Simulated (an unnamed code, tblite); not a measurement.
# Mer-Cr(acnac)3 (C₁₅H₂₄CrN₃O₃): spin-state energies by level

Aim: set other spin states of mer-Cr(acnac)3 (C₁₅H₂₄CrN₃O₃) against its quartet, on many levels of theory.

Computed with the unnamed code, Gaussian basis. Level: as each input shows.

Plan: doublet, relaxed (GFN1-xTB, GFN2-xTB, PBE0-D4/def2-TZVP, PBE-D4/def2-TZVP, r2SCAN-D4/def2-TZVP, LC-ωPBE/def2-TZVP, r2SCAN0-D4/def2-TZVP, HF/6-31G, B3LYP-D4/6-31G, MP2/def2-SVP); the quartet's energies come from earlier runs.

**1. The relaxed structure**

The geometry is that of the quartet, from an earlier relaxation (PBE-D4/def2-SVP).

46 atoms, charge 0, spin multiplicity 4.

Atoms are counted from 1 here; the program's logs count them from 0.

Bond lengths: Cr1–O2 1.969 Å, Cr1–N8 1.991 Å, Cr1–O17 1.973 Å, Cr1–N23 2.009 Å, Cr1–O32 1.964 Å, Cr1–N38 2.005 Å, O2–C3 1.287 Å, C3–C4 1.513 Å, C3–C5 1.407 Å, C4–H9 1.106 Å, C4–H10 1.110 Å, C4–H11 1.109 Å, C5–C6 1.423 Å, C5–H12 1.098 Å, C6–C7 1.514 Å, C6–N8 1.323 Å, C7–H13 1.106 Å, C7–H14 1.110 Å and more. Angles: O2–Cr1–N8 89.3°, O2–Cr1–O17 90.7°, O2–Cr1–N23 91.7°, O2–Cr1–O32 176.4°, O2–Cr1–N38 88.4°, N8–Cr1–O17 178.0°, N8–Cr1–N23 89.4°, N8–Cr1–O32 88.3°, N8–Cr1–N38 93.1°, O17–Cr1–N23 88.6°, O17–Cr1–O32 91.8°, O17–Cr1–N38 88.9°, N23–Cr1–O32 91.0°, N23–Cr1–N38 177.5°, O32–Cr1–N38 89.1°, Cr1–O2–C3 128.8°, O2–C3–C4 114.7°, O2–C3–C5 125.4° and more.

Formally the metal is d3. No spin-orbit coupling is included.

**2. Relaxing the doublet**

Input file in.yaml:

```yaml
crystal:
  periodic: [false, false, false]
  atoms:
    - {symbol: Cr, position_ang: [0.004273, -0.027720, -0.000645]}
    - {symbol: O, position_ang: [0.007444, -0.103632, 1.966728]}
    - {symbol: C, position_ang: [1.001270, 0.008332, 2.777120]}
    - {symbol: C, position_ang: [0.624404, 0.015330, 4.242133]}
    - {symbol: C, position_ang: [2.352912, 0.113825, 2.400964]}
    - {symbol: C, position_ang: [2.817301, 0.086038, 1.056510]}
    - {symbol: C, position_ang: [4.309780, 0.102392, 0.800097]}
    - {symbol: N, position_ang: [1.994891, 0.027010, 0.021907]}
    - {symbol: H, position_ang: [1.503196, 0.043176, 4.912663]}
    - {symbol: H, position_ang: [-0.020676, 0.893794, 4.452444]}
    - {symbol: H, position_ang: [0.014395, -0.882620, 4.470875]}
    - {symbol: H, position_ang: [3.103964, 0.186339, 3.198582]}
    - {symbol: H, position_ang: [4.892409, 0.209168, 1.733924]}
    - {symbol: H, position_ang: [4.580666, 0.937405, 0.120056]}
    - {symbol: H, position_ang: [4.625202, -0.838937, 0.301714]}
    - {symbol: H, position_ang: [2.452206, -0.025242, -0.896132]}
    - {symbol: O, position_ang: [-1.968826, -0.014388, -0.020003]}
    - {symbol: C, position_ang: [-2.783252, 0.979347, -0.015505]}
    - {symbol: C, position_ang: [-4.247772, 0.597902, -0.009136]}
    - {symbol: C, position_ang: [-2.413966, 2.335447, -0.012346]}
    - {symbol: C, position_ang: [-1.070037, 2.797394, -0.000373]}
    - {symbol: C, position_ang: [-0.818629, 4.291432, -0.010063]}
    - {symbol: N, position_ang: [-0.030224, 1.980680, 0.017151]}
    - {symbol: H, position_ang: [-4.921115, 1.474561, -0.041200]}
    - {symbol: H, position_ang: [-4.461379, -0.061224, -0.875626]}
    - {symbol: H, position_ang: [-4.469031, 0.003779, 0.901936]}
    - {symbol: H, position_ang: [-3.213437, 3.087901, -0.015896]}
    - {symbol: H, position_ang: [-1.758542, 4.873249, 0.009355]}
    - {symbol: H, position_ang: [-0.250965, 4.581247, -0.919302]}
    - {symbol: H, position_ang: [-0.206485, 4.588573, 0.867121]}
    - {symbol: H, position_ang: [0.878251, 2.458418, 0.026053]}
    - {symbol: O, position_ang: [0.083784, -0.042767, -1.962567]}
    - {symbol: C, position_ang: [-0.058356, -1.039216, -2.771253]}
    - {symbol: C, position_ang: [-0.070040, -0.659637, -4.235646]}
    - {symbol: C, position_ang: [-0.195358, -2.383339, -2.395298]}
    - {symbol: C, position_ang: [-0.181327, -2.847894, -1.047711]}
    - {symbol: C, position_ang: [-0.333071, -4.332621, -0.790561]}
    - {symbol: N, position_ang: [-0.049027, -2.032178, -0.020541]}
    - {symbol: H, position_ang: [-0.091115, -1.538310, -4.906823]}
    - {symbol: H, position_ang: [-0.956526, -0.024704, -4.445118]}
    - {symbol: H, position_ang: [0.821290, -0.040616, -4.466109]}
    - {symbol: H, position_ang: [-0.306300, -3.131001, -3.191634]}
    - {symbol: H, position_ang: [-0.327636, -4.921829, -1.726220]}
    - {symbol: H, position_ang: [-1.289003, -4.533425, -0.262144]}
    - {symbol: H, position_ang: [0.485562, -4.701656, -0.138290]}
    - {symbol: H, position_ang: [-0.061082, -2.489782, 0.898789]}
basis:
  gaussian: {orbitals: def2-SVP, fitting: {mean_field: def2-universal-jkfit}}
magnetization: {spin_polarized: true, initial_magnetization: 1}
hamiltonian: {xc: pbe, dispersion: d4}
scf: {lower_state_search: "off"}
output: {orbitals: {seedname: orbitals}}
relax: {f_tol: 0.03, max_steps: 70}
```

On the command line:

```
> dft run in.yaml --threads 4 --pin off --events-out ev --progress --plain --max-ram 46080MiB --backend cuda --devices 0, --max-vram 37GiB
```

Standard output:

```text
Functional definition: PBE
  name "PBE"
  cite "Perdew, Burke & Ernzerhof, Phys. Rev. Lett. 77, 3865 (1996) doi:10.1103/PhysRevLett.77.3865"
  parent pbe
  parameter kappa = 0.804
  parameter beta = 0.06672455060314922
  exchange = pbe_x(kappa = kappa, mu = beta*pi^2/3)
  correlation = pbe_c(beta = beta)
these checks for a lower state are left out or cut short: stability, starts, cluster_reference, orbital_swaps, neighbouring_geometries, increment
2283 factors; integrals over basis functions are off by at most 2.4e-1 eV
mean field evaluation 1: about -54877.1555 eV, gradient 9.7e1 eV
mean field evaluation 2: about -54799.9387 eV, gradient 1.6e2 eV
mean field evaluation 4: about -54827.4357 eV, gradient 1.6e2 eV
mean field evaluation 8: about -54920.0512 eV, gradient 2.2e1 eV
mean field evaluation 16: about -54922.2913 eV, gradient 2.2e-1 eV
mean field -54922.29493841 eV, -2018.3571113178 hartree, gradient 9.4e-6 eV, S^2 1.678378; 0 other end points of the search recorded, 0 dependent functions left out
the calculation of the forces begins
reference -54922.29502490 eV, -2018.3571144964 hartree; 92, 91 occupied and 353, 354 virtual orbitals, 2283 factors
relax step   1: F+E_penalty+E_count = -54923.96210258 eV  Δ(F+E_penalty+E_count) = +0.000e0 eV  max|allowed force component| = 3.961e-1 eV/Å  Δτ_max = 0.0000 Å  (71 SCF iters, accepted)
these checks for a lower state are left out or cut short: stability, starts, cluster_reference, orbital_swaps, neighbouring_geometries, increment
2283 factors; integrals over basis functions are off by at most 2.4e-1 eV
mean field evaluation 32: about -54922.2832 eV, gradient 2.2e0 eV
mean field -54922.30726889 eV, -2018.3575644549 hartree, gradient 1.7e-6 eV, S^2 1.663717; 0 other end points of the search recorded, 0 dependent functions left out
the calculation of the forces begins
reference -54922.30735524 eV, -2018.3575676281 hartree; 92, 91 occupied and 353, 354 virtual orbitals, 2283 factors
relax step   2: F+E_penalty+E_count = -54923.97955124 eV  Δ(F+E_penalty+E_count) = -1.745e-2 eV  max|allowed force component| = 2.349e-1 eV/Å  Δτ_max = 0.0356 Å  (41 SCF iters, accepted)
these checks for a lower state are left out or cut short: stability, starts, cluster_reference, orbital_swaps, neighbouring_geometries, increment
2283 factors; integrals over basis functions are off by at most 2.4e-1 eV
mean field -54922.30865956 eV, -2018.3576155608 hartree, gradient 2.1e-6 eV, S^2 1.640448; 0 other end points of the search recorded, 0 dependent functions left out
the calculation of the forces begins
reference -54922.30874561 eV, -2018.3576187233 hartree; 92, 91 occupied and 353, 354 virtual orbitals, 2283 factors
relax step   3: F+E_penalty+E_count = -54923.98908998 eV  Δ(F+E_penalty+E_count) = -9.539e-3 eV  max|allowed force component| = 1.348e-1 eV/Å  Δτ_max = 0.0693 Å  (39 SCF iters, accepted)
[... from here on, the SCF cycles and remarks between the steps are left out ...]
relax step   4: F+E_penalty+E_count = -54923.99206680 eV  Δ(F+E_penalty+E_count) = -2.977e-3 eV  max|allowed force component| = 6.761e-2 eV/Å  Δτ_max = 0.0314 Å  (39 SCF iters, accepted)
relax step   5: F+E_penalty+E_count = -54923.99447177 eV  Δ(F+E_penalty+E_count) = -2.405e-3 eV  max|allowed force component| = 6.170e-2 eV/Å  Δτ_max = 0.0410 Å  (39 SCF iters, accepted)
relax step   6: F+E_penalty+E_count = -54923.99822953 eV  Δ(F+E_penalty+E_count) = -3.758e-3 eV  max|allowed force component| = 1.527e-1 eV/Å  Δτ_max = 0.1962 Å  (39 SCF iters, accepted)
relax step   7: F+E_penalty+E_count = -54924.00171917 eV  Δ(F+E_penalty+E_count) = -3.490e-3 eV  max|allowed force component| = 8.831e-2 eV/Å  Δτ_max = 0.0135 Å  (35 SCF iters, accepted)
relax step   8: F+E_penalty+E_count = -54924.00580480 eV  Δ(F+E_penalty+E_count) = -4.086e-3 eV  max|allowed force component| = 4.357e-2 eV/Å  Δτ_max = 0.0781 Å  (38 SCF iters, accepted)
relax step   9: F+E_penalty+E_count = -54924.00921298 eV  Δ(F+E_penalty+E_count) = -3.408e-3 eV  max|allowed force component| = 1.763e-1 eV/Å  Δτ_max = 0.1990 Å  (43 SCF iters, accepted)
relax step  10: F+E_penalty+E_count = -54924.01237356 eV  Δ(F+E_penalty+E_count) = -3.161e-3 eV  max|allowed force component| = 1.077e-1 eV/Å  Δτ_max = 0.0282 Å  (39 SCF iters, accepted)
relax step  11: F+E_penalty+E_count = -54924.01656942 eV  Δ(F+E_penalty+E_count) = -4.196e-3 eV  max|allowed force component| = 7.725e-2 eV/Å  Δτ_max = 0.0887 Å  (37 SCF iters, accepted)
relax step  12: F+E_penalty+E_count = -54924.01735621 eV  Δ(F+E_penalty+E_count) = -7.868e-4 eV  max|allowed force component| = 1.800e-1 eV/Å  Δτ_max = 0.1551 Å  (42 SCF iters, accepted)
relax step  13: F+E_penalty+E_count = -54924.02118248 eV  Δ(F+E_penalty+E_count) = -3.826e-3 eV  max|allowed force component| = 3.518e-2 eV/Å  Δτ_max = 0.0458 Å  (39 SCF iters, accepted)
relax step  14: F+E_penalty+E_count = -54924.02292222 eV  Δ(F+E_penalty+E_count) = -1.740e-3 eV  max|allowed force component| = 2.523e-2 eV/Å  Δτ_max = 0.0438 Å  (38 SCF iters, accepted)
relax step  15: F+E_penalty+E_count = -54924.01691160 eV  Δ(F+E_penalty+E_count) = +6.011e-3 eV  max|allowed force component| = 3.275e-1 eV/Å  Δτ_max = 0.1713 Å  (37 SCF iters, rejected (line search))
relax step  16: F+E_penalty+E_count = -54924.02571154 eV  Δ(F+E_penalty+E_count) = -2.789e-3 eV  max|allowed force component| = 2.878e-2 eV/Å  Δτ_max = 0.0834 Å  (37 SCF iters, accepted)
relax step  17: F+E_penalty+E_count = -54924.02463098 eV  Δ(F+E_penalty+E_count) = +1.081e-3 eV  max|allowed force component| = 1.616e-1 eV/Å  Δτ_max = 0.0975 Å  (38 SCF iters, rejected (line search))
relax step  18: F+E_penalty+E_count = -54924.02719090 eV  Δ(F+E_penalty+E_count) = -1.479e-3 eV  max|allowed force component| = 3.901e-2 eV/Å  Δτ_max = 0.0476 Å  (37 SCF iters, accepted)
relax step  19: F+E_penalty+E_count = -54924.02790787 eV  Δ(F+E_penalty+E_count) = -7.170e-4 eV  max|allowed force component| = 1.139e-1 eV/Å  Δτ_max = 0.0487 Å  (38 SCF iters, accepted)
relax step  20: F+E_penalty+E_count = -54924.02888974 eV  Δ(F+E_penalty+E_count) = -9.819e-4 eV  max|allowed force component| = 1.174e-1 eV/Å  Δτ_max = 0.0583 Å  (38 SCF iters, accepted)
relax step  21: F+E_penalty+E_count = -54924.02973198 eV  Δ(F+E_penalty+E_count) = -8.422e-4 eV  max|allowed force component| = 7.846e-2 eV/Å  Δτ_max = 0.0058 Å  (33 SCF iters, accepted)
relax step  22: F+E_penalty+E_count = -54924.03015563 eV  Δ(F+E_penalty+E_count) = -4.237e-4 eV  max|allowed force component| = 6.278e-2 eV/Å  Δτ_max = 0.0263 Å  (35 SCF iters, accepted)
relax step  23: F+E_penalty+E_count = -54924.03126972 eV  Δ(F+E_penalty+E_count) = -1.114e-3 eV  max|allowed force component| = 3.014e-2 eV/Å  Δτ_max = 0.0108 Å  (34 SCF iters, accepted)
relax step  24: F+E_penalty+E_count = -54924.03226041 eV  Δ(F+E_penalty+E_count) = -9.907e-4 eV  max|allowed force component| = 3.328e-2 eV/Å  Δτ_max = 0.0396 Å  (34 SCF iters, accepted)
relax step  25: F+E_penalty+E_count = -54924.03277818 eV  Δ(F+E_penalty+E_count) = -5.178e-4 eV  max|allowed force component| = 9.010e-2 eV/Å  Δτ_max = 0.0670 Å  (34 SCF iters, accepted)
relax step  26: F+E_penalty+E_count = -54924.03354984 eV  Δ(F+E_penalty+E_count) = -7.717e-4 eV  max|allowed force component| = 4.134e-2 eV/Å  Δτ_max = 0.0043 Å  (26 SCF iters, accepted)
relax step  27: F+E_penalty+E_count = -54924.03416665 eV  Δ(F+E_penalty+E_count) = -6.168e-4 eV  max|allowed force component| = 2.684e-2 eV/Å  Δτ_max = 0.0297 Å  (34 SCF iters, accepted)
relax step  28: F+E_penalty+E_count = -54924.03448571 eV  Δ(F+E_penalty+E_count) = -3.191e-4 eV  max|allowed force component| = 5.626e-2 eV/Å  Δτ_max = 0.0732 Å  (37 SCF iters, accepted)
relax step  29: F+E_penalty+E_count = -54924.03470716 eV  Δ(F+E_penalty+E_count) = -2.215e-4 eV  max|allowed force component| = 6.895e-2 eV/Å  Δτ_max = 0.0125 Å  (33 SCF iters, accepted)
these checks for a lower state are left out or cut short: stability, starts, cluster_reference, orbital_swaps, neighbouring_geometries, increment
2283 factors; integrals over basis functions are off by at most 2.5e-1 eV
mean field -54922.33575102 eV, -2018.3586111538 hartree, gradient 9.0e-6 eV, S^2 1.637042; 0 other end points of the search recorded, 0 dependent functions left out
the calculation of the forces begins
reference -54922.33583786 eV, -2018.3586143450 hartree; 92, 91 occupied and 353, 354 virtual orbitals, 2283 factors
relax step  30: F+E_penalty+E_count = -54924.03501375 eV  Δ(F+E_penalty+E_count) = -3.066e-4 eV  max|allowed force component| = 1.393e-2 eV/Å  Δτ_max = 0.0067 Å  (27 SCF iters, accepted)
Total energy: -54924.03510059 eV, -2018.4210610984 hartree
Atom 0 at    -0.061943    -0.106711    -0.179922 Å, force     0.006879    -0.003953    -0.005635 eV/Å
Atom 1 at    -0.130568    -0.146142     1.761365 Å, force    -0.000648     0.005456    -0.003071 eV/Å
Atom 2 at     0.806176     0.188252     2.586669 Å, force     0.006288    -0.013925     0.003550 eV/Å
Atom 3 at     0.358333     0.337536     4.022417 Å, force    -0.001262     0.004254    -0.001022 eV/Å
Atom 4 at     2.149767     0.389026     2.234791 Å, force    -0.001408     0.002680    -0.001037 eV/Å
Atom 5 at     2.677390     0.156609     0.930772 Å, force     0.001115     0.001365    -0.000823 eV/Å
Atom 6 at     4.178964     0.178781     0.750279 Å, force    -0.003691    -0.002201     0.000781 eV/Å
Atom 7 at     1.895048    -0.124346    -0.101184 Å, force    -0.004978     0.001352     0.001830 eV/Å
Atom 8 at     1.184398     0.617248     4.702259 Å, force     0.000032     0.000321    -0.000413 eV/Å
Atom 9 at    -0.440196     1.106339     4.078859 Å, force    -0.000215     0.000023     0.000822 eV/Å
Atom 10 at    -0.095055    -0.612646     4.373432 Å, force     0.000347    -0.000216    -0.001145 eV/Å
Atom 11 at     2.858577     0.649735     3.032744 Å, force     0.000052     0.000451     0.000387 eV/Å
Atom 12 at     4.636074     1.019903     1.308636 Å, force     0.000549     0.003584     0.000944 eV/Å
Atom 13 at     4.461007     0.272054    -0.317018 Å, force     0.000972    -0.000091    -0.002327 eV/Å
Atom 14 at     4.633025    -0.755019     1.145239 Å, force     0.001189    -0.002186     0.002113 eV/Å
Atom 15 at     2.395857    -0.341187    -0.972119 Å, force    -0.005888     0.000775     0.004974 eV/Å
Atom 16 at    -2.013196     0.029862    -0.202236 Å, force    -0.005122     0.000792     0.000305 eV/Å
Atom 17 at    -2.743430     0.996384     0.228477 Å, force     0.006353    -0.002608     0.000718 eV/Å
Atom 18 at    -4.212312     0.669877     0.385171 Å, force     0.000745     0.000199    -0.000608 eV/Å
Atom 19 at    -2.274217     2.292882     0.508218 Å, force     0.002094     0.001509     0.003563 eV/Å
Atom 20 at    -0.944067     2.721811     0.249387 Å, force    -0.006872     0.001867    -0.011642 eV/Å
Atom 21 at    -0.634109     4.200612     0.339171 Å, force    -0.000362    -0.004205     0.002866 eV/Å
Atom 22 at     0.011447     1.881083    -0.115042 Å, force    -0.004855     0.002447     0.004072 eV/Å
Atom 23 at    -4.810023     1.535173     0.727330 Å, force     0.000598    -0.000456    -0.000085 eV/Å
Atom 24 at    -4.615873     0.307270    -0.582746 Å, force     0.001040     0.000466     0.001128 eV/Å
Atom 25 at    -4.330113    -0.162688     1.109350 Å, force     0.000099     0.000402    -0.000667 eV/Å
Atom 26 at    -3.001696     3.046892     0.838007 Å, force     0.000708    -0.000756     0.000795 eV/Å
Atom 27 at    -1.268748     4.702487     1.094832 Å, force    -0.000186     0.000410     0.001342 eV/Å
Atom 28 at    -0.828123     4.696008    -0.636090 Å, force    -0.001455    -0.000074    -0.001444 eV/Å
Atom 29 at     0.429206     4.371932     0.601345 Å, force     0.002194     0.000055     0.000338 eV/Å
Atom 30 at     0.911699     2.334096    -0.311977 Å, force     0.007178     0.004091    -0.000749 eV/Å
Atom 31 at     0.073156    -0.163086    -2.115691 Å, force     0.001296    -0.001393    -0.000498 eV/Å
Atom 32 at     0.104830    -1.177875    -2.918603 Å, force    -0.004689     0.000566     0.002741 eV/Å
Atom 33 at     0.228890    -0.816961    -4.382378 Å, force     0.001646    -0.000677     0.000206 eV/Å
Atom 34 at     0.016049    -2.519343    -2.525546 Å, force    -0.002073    -0.000617     0.001699 eV/Å
Atom 35 at    -0.170708    -2.943767    -1.176191 Å, force     0.008439    -0.001249    -0.001868 eV/Å
Atom 36 at    -0.377797    -4.419588    -0.915718 Å, force    -0.001802     0.005603     0.000508 eV/Å
Atom 37 at    -0.196924    -2.089046    -0.170955 Å, force    -0.002260    -0.000426    -0.004282 eV/Å
Atom 38 at     0.292162    -1.706029    -5.036977 Å, force     0.000069     0.000102    -0.000185 eV/Å
Atom 39 at    -0.646238    -0.205527    -4.686797 Å, force     0.000019    -0.000278     0.000811 eV/Å
Atom 40 at     1.125618    -0.182632    -4.540448 Å, force     0.000038     0.000295    -0.000808 eV/Å
Atom 41 at     0.046171    -3.291108    -3.306599 Å, force    -0.000712     0.000057    -0.000410 eV/Å
Atom 42 at     0.309627    -5.036321    -1.528119 Å, force     0.002488    -0.000902    -0.001229 eV/Å
Atom 43 at    -1.412373    -4.717307    -1.188956 Å, force    -0.003271    -0.001788    -0.002268 eV/Å
Atom 44 at    -0.220940    -4.670218     0.152016 Å, force    -0.000124     0.000139     0.002271 eV/Å
Atom 45 at    -0.354800    -2.514301     0.750526 Å, force    -0.000553    -0.001261     0.003449 eV/Å
Dipole moment:     0.454271     0.038490     0.131008 e Å
Checks for a lower state left out: stability, starts, cluster_reference, orbital_swaps, neighbouring_geometries, increment
```

Run time: 2.3 min. Hardware: 1 × H100 (card shared with other runs) with 4 threads of AMD EPYC 7R13, shared host; peak host memory 1 GiB.

Along the way: (the energy doesn't fall at every step)

| step | energy from step 1 (eV) | largest force component (eV/Å) |
| --- | --- | --- |
| 1 | 0.0000 | 0.3961 |
| 2 | -0.0174 | 0.2349 |
| 3 | -0.0270 | 0.1348 |
| 4 | -0.0300 | 0.0676 |
| 5 | -0.0324 | 0.0617 |
| 6 | -0.0361 | 0.1527 |
| 7 | -0.0396 | 0.0883 |
| 8 | -0.0437 | 0.0436 |
| 9 | -0.0471 | 0.1763 |
| 10 | -0.0503 | 0.1077 |
| 11 | -0.0545 | 0.0772 |
| 12 | -0.0553 | 0.1800 |
| 13 | -0.0591 | 0.0352 |
| 14 | -0.0608 | 0.0252 |
| 15 | -0.0548 | 0.3275 |
| 16 | -0.0636 | 0.0288 |
| 17 | -0.0625 | 0.1616 |
| 18 | -0.0651 | 0.0390 |
| 19 | -0.0658 | 0.1139 |
| 20 | -0.0668 | 0.1174 |
| 21 | -0.0676 | 0.0785 |
| 22 | -0.0681 | 0.0628 |
| 23 | -0.0692 | 0.0301 |
| 24 | -0.0702 | 0.0333 |
| 25 | -0.0707 | 0.0901 |
| 26 | -0.0714 | 0.0413 |
| 27 | -0.0721 | 0.0268 |
| 28 | -0.0724 | 0.0563 |
| 29 | -0.0726 | 0.0690 |
| 30 | -0.0729 | 0.0139 |

The force was under the threshold of 0.03 eV/Å already at step 14, but the program went on to step 30.

Distances of close pairs at the start and the end, largest changes first:

| bond | before (Å) | after (Å) | change (Å) |
| --- | --- | --- | --- |
| Cr1–N8 | 1.991 | 1.959 | -0.033 |
| Cr1–O2 | 1.969 | 1.943 | -0.026 |
| Cr1–O32 | 1.964 | 1.941 | -0.022 |
| Cr1–N23 | 2.009 | 1.990 | -0.019 |
| Cr1–N38 | 2.005 | 1.987 | -0.018 |
| Cr1–O17 | 1.973 | 1.956 | -0.017 |
| O2–C3 | 1.287 | 1.292 | +0.005 |
| C3–C5 | 1.407 | 1.403 | -0.004 |

**3. Doublet, GFN1-xTB**

Tight binding, by tblite at 300 K electronic temperature and without a spin-polarisation term:

```python
tblite.interface.Calculator('GFN1-xTB', numbers, positions, charge=0, uhf=1).singlepoint()
```

Energy -1913.3556 eV; 0.13 s.

**4. Doublet, GFN2-xTB**

Tight binding, by tblite at 300 K electronic temperature and without a spin-polarisation term:

```python
tblite.interface.Calculator('GFN2-xTB', numbers, positions, charge=0, uhf=1).singlepoint()
```

Energy -1835.8300 eV; 0.09 s.

(Part 1 of 2 ends here.)
